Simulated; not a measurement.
YbH3: the effect of Hubbard term

YbH3:

```
CELL_PARAMETERS angstrom
0.00000 2.60497 2.60497
2.60497 0.00000 2.60497
2.60497 2.60497 0.00000
ATOMIC_POSITIONS crystal
Yb 0.00000 0.00000 0.00000
H 0.50000 0.50000 0.50000
H 0.25000 0.25000 0.25000
H 0.75000 0.75000 0.75000
```

The cell comes from a database or a generator and needn't be the stable form of this composition.

Alike in all runs:

```yaml
Program: an electronic-structure code
Task: projected density of states
Functional: PBE
Potentials_or_basis: built-in PAW
Cutoff: 420 eV
Density_cutoff: 1680 eV
k_mesh: 9 × 9 × 9
Occupations: fermi-dirac, width 0.05 eV
Spin: collinear spin, ferromagnetic start
Starting_moments: "[1.0, 0.0, 0.0, 0.0] μB"
Hubbard_projectors: ortho-atomic (the default)
Double_counting: fll (the default)
```

Q: One run gave: pressure -0.9 GPa; moment 0.00 μB. Which Hubbard term did it use?
A. Yb f U = 2 eV
B. Yb f U = 5 eV
C. none
D. Yb f U = 4 eV
E. Yb f U = 8 eV

A: E.

```tsv
Hubbard term	pressure (GPa)	moment (μB)
none	-5.4	0.17
Yb f U = 1 eV	-4.9	0.15
Yb f U = 2 eV	-4.3	0.33
Yb f U = 3 eV	-3.9	0.35
Yb f U = 4 eV	-3.6	0.36
Yb f U = 5 eV	-3.2	0.36
Yb f U = 6 eV	-2.1	0.00
Yb f U = 8 eV	-0.9	0.00
```

Caveats: spin-orbit coupling is left out, which moves the levels of the heavy elements; the magnetic or orbital state may not be the lowest (some runs); without U or exact exchange the f levels are misplaced, which can close gaps and shift moments and volumes (some runs).

Not every run made on this cell is shown here.

Run times: 8 timed runs behind this (inputs of 4 atoms) took 5.9 to 54 s of wall time each (median 34 s), on 2 threads of Arm Neoverse V2. Launch command: `dft run input.yaml --threads 2 --pin off --max-ram 5632MiB --backend cpu --events-out ev --progress --plain --runs-dir out`. The hosts were shared, so the times are rough. The program was a development build.
